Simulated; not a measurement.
# CH₅ClO₂Si: single points with varied inputs, part 2 of 2

Gaussian basis; the settings change from run to run. Earlier steps stand in the parts before.

### 7 revPBE/cc-pVDZ

This run has multiplicity 3, D4 dispersion.

in.yaml

```yaml
crystal:
  periodic: [false, false, false]
  atoms:
    - {symbol: C, position_ang: [-0.682737, -1.241190, 0.044638]}
    - {symbol: Si, position_ang: [0.139208, 0.399320, -0.086838]}
    - {symbol: O, position_ang: [1.063381, 0.785791, 1.206920]}
    - {symbol: O, position_ang: [1.073756, 0.371546, -1.418555]}
    - {symbol: Cl, position_ang: [-1.299832, 1.881055, -0.238602]}
    - {symbol: H, position_ang: [-1.361095, -1.267478, 0.899376]}
    - {symbol: H, position_ang: [0.069152, -2.023323, 0.173136]}
    - {symbol: H, position_ang: [-1.256013, -1.456220, -0.858994]}
    - {symbol: H, position_ang: [0.686834, 1.378523, 1.858352]}
    - {symbol: H, position_ang: [1.650445, 1.120875, -1.576635]}
basis:
  gaussian: {orbitals: cc-pVDZ}
magnetization: {spin_polarized: true, initial_magnetization: 2}
hamiltonian: {xc: {name: revPBE}, dispersion: d4}
output: {forces: true}
```

Run with:

```bash
> dft run in.yaml --threads 4 --pin off --events-out ev --progress --plain --max-ram 10444MiB
```

The log of the run, shortened:

```text
Functional definition: revPBE
  name "revPBE"
  cite "Zhang & Yang, Phys. Rev. Lett. 80, 890 (1998) doi:10.1103/PhysRevLett.80.890"
  cite "Perdew, Burke & Ernzerhof, Phys. Rev. Lett. 77, 3865 (1996) doi:10.1103/PhysRevLett.77.3865"
[...]
1242 factors; their error is unknown
[...]
mean field -25603.85882424 eV, -940.9244568721 hartree, gradient 4.4e-6 eV, S^2 2.002077; 10 other end points of the search recorded, 0 dependent functions left out
[...]
reference -25603.85887442 eV, -940.9244587162 hartree; 30, 28 occupied and 73, 75 virtual orbitals, 1242 factors
Total energy: -25604.55993591 eV, -940.9502222507 hartree
Atom 0 at    -0.682737    -1.241190     0.044638 Å, force    -0.561111    -1.125381     0.491595 eV/Å
Atom 1 at     0.139208     0.399320    -0.086838 Å, force    -1.045884     0.106117     0.139613 eV/Å
Atom 2 at     1.063381     0.785791     1.206920 Å, force     2.893105    -2.311866     0.252011 eV/Å
Atom 3 at     1.073756     0.371546    -1.418555 Å, force    -0.189287    -2.486100    -2.944878 eV/Å
Atom 4 at    -1.299832     1.881055    -0.238602 Å, force    -1.478429     0.796997    -0.378524 eV/Å
Atom 5 at    -1.361095    -1.267478     0.899376 Å, force    -0.441324     0.081344     0.705400 eV/Å
Atom 6 at     0.069152    -2.023323     0.173136 Å, force     0.497344    -0.233486     0.075375 eV/Å
Atom 7 at    -1.256013    -1.456220    -0.858994 Å, force    -0.314888     0.124562    -0.853523 eV/Å
Atom 8 at     0.686834     1.378523     1.858352 Å, force    -1.261445     2.658502     2.854558 eV/Å
Atom 9 at     1.650445     1.120875    -1.576635 Å, force     1.901920     2.389310    -0.341627 eV/Å
Dipole moment:    -0.225731    -0.232801     0.009357 e Å
```

Wall time 3.1 s (4 threads of AMD EPYC 9R45, shared host).

Largest force 4.100 eV/Å, dipole 1.56 D, ⟨S²⟩ 2.002.

### 8 SVWN5/6-31G*

in.yaml, as its differences from that of step 7:

```diff
@@ -14,5 +14,4 @@
 basis:
-  gaussian: {orbitals: cc-pVDZ}
-magnetization: {spin_polarized: true, initial_magnetization: 2}
-hamiltonian: {xc: {name: revPBE}, dispersion: d4}
+  gaussian: {orbitals: "6-31G*"}
+hamiltonian: {xc: {name: SVWN5}}
 output: {forces: true}
```

The command is unchanged.

The log of the run, shortened:

```text
Functional definition: SVWN5
  name "SVWN5"
  cite "Dirac, Proc. Camb. Phil. Soc. 26, 376 (1930) doi:10.1017/S0305004100016108"
  cite "Slater, Phys. Rev. 81, 385 (1951) doi:10.1103/PhysRev.81.385"
  cite "Vosko, Wilk & Nusair, Can. J. Phys. 58, 1200 (1980) doi:10.1139/p80-159"
[...]
1094 factors; their error is unknown
[...]
mean field -25504.70150796 eV, -937.2804927101 hartree, gradient 4.5e-5 eV, S^2 0.000000; 0 other end points of the search recorded, 0 dependent functions left out
[...]
reference -25504.70153797 eV, -937.2804938127 hartree; 29, 29 occupied and 64, 64 virtual orbitals, 1094 factors
Total energy: -25504.70153797 eV, -937.2804938127 hartree
Atom 0 at    -0.682737    -1.241190     0.044638 Å, force     0.179617     0.433050    -0.060657 eV/Å
Atom 1 at     0.139208     0.399320    -0.086838 Å, force    -0.241961    -0.270248     0.024370 eV/Å
Atom 2 at     1.063381     0.785791     1.206920 Å, force     0.584742    -0.455659    -0.320363 eV/Å
Atom 3 at     1.073756     0.371546    -1.418555 Å, force    -0.363414    -0.755727    -0.165144 eV/Å
Atom 4 at    -1.299832     1.881055    -0.238602 Å, force    -0.133725     0.106989     0.008556 eV/Å
Atom 5 at    -1.361095    -1.267478     0.899376 Å, force    -0.252653    -0.007749     0.311849 eV/Å
Atom 6 at     0.069152    -2.023323     0.173136 Å, force     0.279566    -0.265053     0.043934 eV/Å
Atom 7 at    -1.256013    -1.456220    -0.858994 Å, force    -0.212476    -0.079803    -0.338046 eV/Å
Atom 8 at     0.686834     1.378523     1.858352 Å, force    -0.372997     0.580293     0.606841 eV/Å
Atom 9 at     1.650445     1.120875    -1.576635 Å, force     0.533301     0.713906    -0.111339 eV/Å
Dipole moment:     0.118542     0.010051     0.212006 e Å
```

Wall time 0.3 s (4 threads of AMD EPYC 9R45, shared host).

Largest force 0.919 eV/Å, dipole 1.17 D.

### 9 B97M-V/6-31G*

Options: charge -1, multiplicity 2.

in.yaml, as its differences from that of step 8:

```diff
@@ -15,3 +15,5 @@
   gaussian: {orbitals: "6-31G*"}
-hamiltonian: {xc: {name: SVWN5}}
+total_charge: -1
+magnetization: {spin_polarized: true, initial_magnetization: 1}
+hamiltonian: {xc: {name: B97M-V}}
 output: {forces: true}
```

The command is unchanged.

The log of the run, shortened:

```text
Functional definition: B97M-V
  name "B97M-V"
  cite "Mardirossian & Head-Gordon, J. Chem. Phys. 142, 074111 (2015) doi:10.1063/1.4907719"
  cite "Becke, J. Chem. Phys. 107, 8554 (1997) doi:10.1063/1.475007"
  cite "Vydrov & Van Voorhis, J. Chem. Phys. 133, 244103 (2010) doi:10.1063/1.3521275"
  # Of w^i u^j: cxij and so on, Table III.
[...]
  gx(w, u) = cx00 + cx01*u + cx02*u^2 + (cx10 + cx11*u)*w
  gss(w, u) = css00 + css02*u^2 + css10*w + (css32*w^3 + css42*w^4)*u^2
  gos(w, u) = cos00 + cos01*u + cos03*u^3 + cos10*w + cos32*w^3*u^2
[...]
      + integral(e_c_pw_mod_opposite_spin*gos(b97_w_opposite, b97_u_opposite)) + vv10(b, c)
1094 factors; their error is unknown
[...]
mean field -25606.73065608 eV, -941.0299947456 hartree, gradient 5.6e-5 eV, S^2 0.750668; 2 other end points of the search recorded, 0 dependent functions left out
[...]
Atom 0 at    -0.682737    -1.241190     0.044638 Å, force    -0.360300    -0.129400    -0.065948 eV/Å
Atom 1 at     0.139208     0.399320    -0.086838 Å, force     1.570047    -0.207167     0.241638 eV/Å
Atom 2 at     1.063381     0.785791     1.206920 Å, force     1.259848    -1.152261    -0.496456 eV/Å
Atom 3 at     1.073756     0.371546    -1.418555 Å, force    -0.745380    -1.858671    -1.117063 eV/Å
Atom 4 at    -1.299832     1.881055    -0.238602 Å, force    -1.339016     0.795378    -0.141146 eV/Å
Atom 5 at    -1.361095    -1.267478     0.899376 Å, force    -0.352625    -0.075669     0.494491 eV/Å
Atom 6 at     0.069152    -2.023323     0.173136 Å, force     0.165043    -0.027665     0.017074 eV/Å
Atom 7 at    -1.256013    -1.456220    -0.858994 Å, force    -0.253179    -0.177774    -0.408103 eV/Å
Atom 8 at     0.686834     1.378523     1.858352 Å, force    -0.944339     1.282637     1.523681 eV/Å
Atom 9 at     1.650445     1.120875    -1.576635 Å, force     0.999901     1.550590    -0.048169 eV/Å
Dipole moment:    -0.300353     0.057899     0.039372 e Å
```

It took 3.5 s on 4 threads of AMD EPYC 9R45, shared host; peak memory 0.41 GiB.

Largest force 2.293 eV/Å, ⟨S²⟩ 0.751.

### 10 wPBEh/def2-mTZVP

in.yaml, as its differences from that of step 9:

```diff
@@ -14,6 +14,4 @@
 basis:
-  gaussian: {orbitals: "6-31G*"}
-total_charge: -1
-magnetization: {spin_polarized: true, initial_magnetization: 1}
-hamiltonian: {xc: {name: B97M-V}}
+  gaussian: {orbitals: def2-mTZVP}
+hamiltonian: {xc: {name: wPBEh}}
 output: {forces: true}
```

The command is unchanged.

The log of the run, shortened:

```text
Functional definition: wPBEh
  name "wPBEh"
  cite "Heyd, Scuseria & Ernzerhof, J. Chem. Phys. 118, 8207 (2003) doi:10.1063/1.1564060"
  cite "Krukau, Vydrov, Izmaylov & Scuseria, J. Chem. Phys. 125, 224106 (2006) doi:10.1063/1.2404663"
  cite "Heyd & Scuseria, J. Chem. Phys. 120, 7274 (2004) doi:10.1063/1.1668634"
  cite "Ernzerhof & Perdew, J. Chem. Phys. 109, 3313 (1998) doi:10.1063/1.476928"
  cite "Perdew, Burke & Ernzerhof, Phys. Rev. Lett. 77, 3865 (1996) doi:10.1103/PhysRevLett.77.3865"
  parent pbe
[...]
1144 factors; integrals over basis functions are off by at most 1.1e-3 eV
127 factors; integrals over basis functions are off by at most 3.9e-7 eV
[...]
mean field -25608.05304680 eV, -941.0785917081 hartree, gradient 1.4e-5 eV, S^2 0.000000; 0 other end points of the search recorded, 0 dependent functions left out
[...]
Atom 0 at    -0.682737    -1.241190     0.044638 Å, force    -0.019735    -0.035752    -0.005344 eV/Å
Atom 1 at     0.139208     0.399320    -0.086838 Å, force    -0.089151    -0.154511     0.009720 eV/Å
Atom 2 at     1.063381     0.785791     1.206920 Å, force     0.210879    -0.022263     0.113123 eV/Å
Atom 3 at     1.073756     0.371546    -1.418555 Å, force     0.063398    -0.134231    -0.211206 eV/Å
Atom 4 at    -1.299832     1.881055    -0.238602 Å, force    -0.189768     0.204072    -0.013061 eV/Å
Atom 5 at    -1.361095    -1.267478     0.899376 Å, force    -0.001551    -0.040711    -0.020002 eV/Å
Atom 6 at     0.069152    -2.023323     0.173136 Å, force    -0.042124    -0.026410     0.001704 eV/Å
Atom 7 at    -1.256013    -1.456220    -0.858994 Å, force    -0.005282    -0.044691     0.026438 eV/Å
Atom 8 at     0.686834     1.378523     1.858352 Å, force    -0.045198     0.117217     0.135650 eV/Å
Atom 9 at     1.650445     1.120875    -1.576635 Å, force     0.118533     0.137280    -0.037021 eV/Å
Dipole moment:     0.090946     0.003916     0.190255 e Å
```

Wall time 1 s (4 threads of AMD EPYC 9R45, shared host); peak memory 0.31 GiB.

Largest force 0.279 eV/Å, dipole 1.01 D.

### 11 The runs in one table

```
                level  charge  multiplicity  geometry  functions  energy (eV)    time
CAM-B3LYP/def2-mTZVPP       1             2   relaxed        146   -25607.659     6 s
       wB97X-V/STO-3G       0             1   relaxed         38   -25314.133  0.75 s
         HSE06/6-31G*       1             2   relaxed         93   -25591.612   2.8 s
       BLYP/def2-TZVP       0             1   relaxed        197   -25619.579  0.85 s
    wPBEh/def2-mTZVPP       0             1   relaxed        146   -25608.464   1.1 s
       revPBE/cc-pVDZ       0             3   relaxed        103   -25604.560   3.1 s
         SVWN5/6-31G*       0             1   relaxed         93   -25504.702   0.3 s
        B97M-V/6-31G*      -1             2   relaxed         93   -25606.731   3.5 s
     wPBEh/def2-mTZVP       0             1   relaxed        126   -25608.053     1 s
```

### 12 Results

What follows sums up all 2 parts.

| quantity | value |
| --- | --- |
| runs | 9 |
| quickest | SVWN5/6-31G*, 0.3 s |
| slowest | CAM-B3LYP/def2-mTZVPP, 6 s |
| spread of total energies, same state and geometry | 305.4 eV |
| dipole, same state and geometry | 0.95 to 1.17 D |

What this shows: Run time spans a factor of 20, from SVWN5/6-31G* to CAM-B3LYP/def2-mTZVPP. The jobs differ in tasks and options as well as level. Total energies at one charge and spin differ by 305 eV between levels, so only differences within one level mean anything. At the PBE0-D4/def2-TZVP geometry and in the same state, the sound runs without point charges leave forces up to 0.92 eV/Å (SVWN5/6-31G*). At that geometry and state the dipole changes by 23 % between the lowest and highest value.
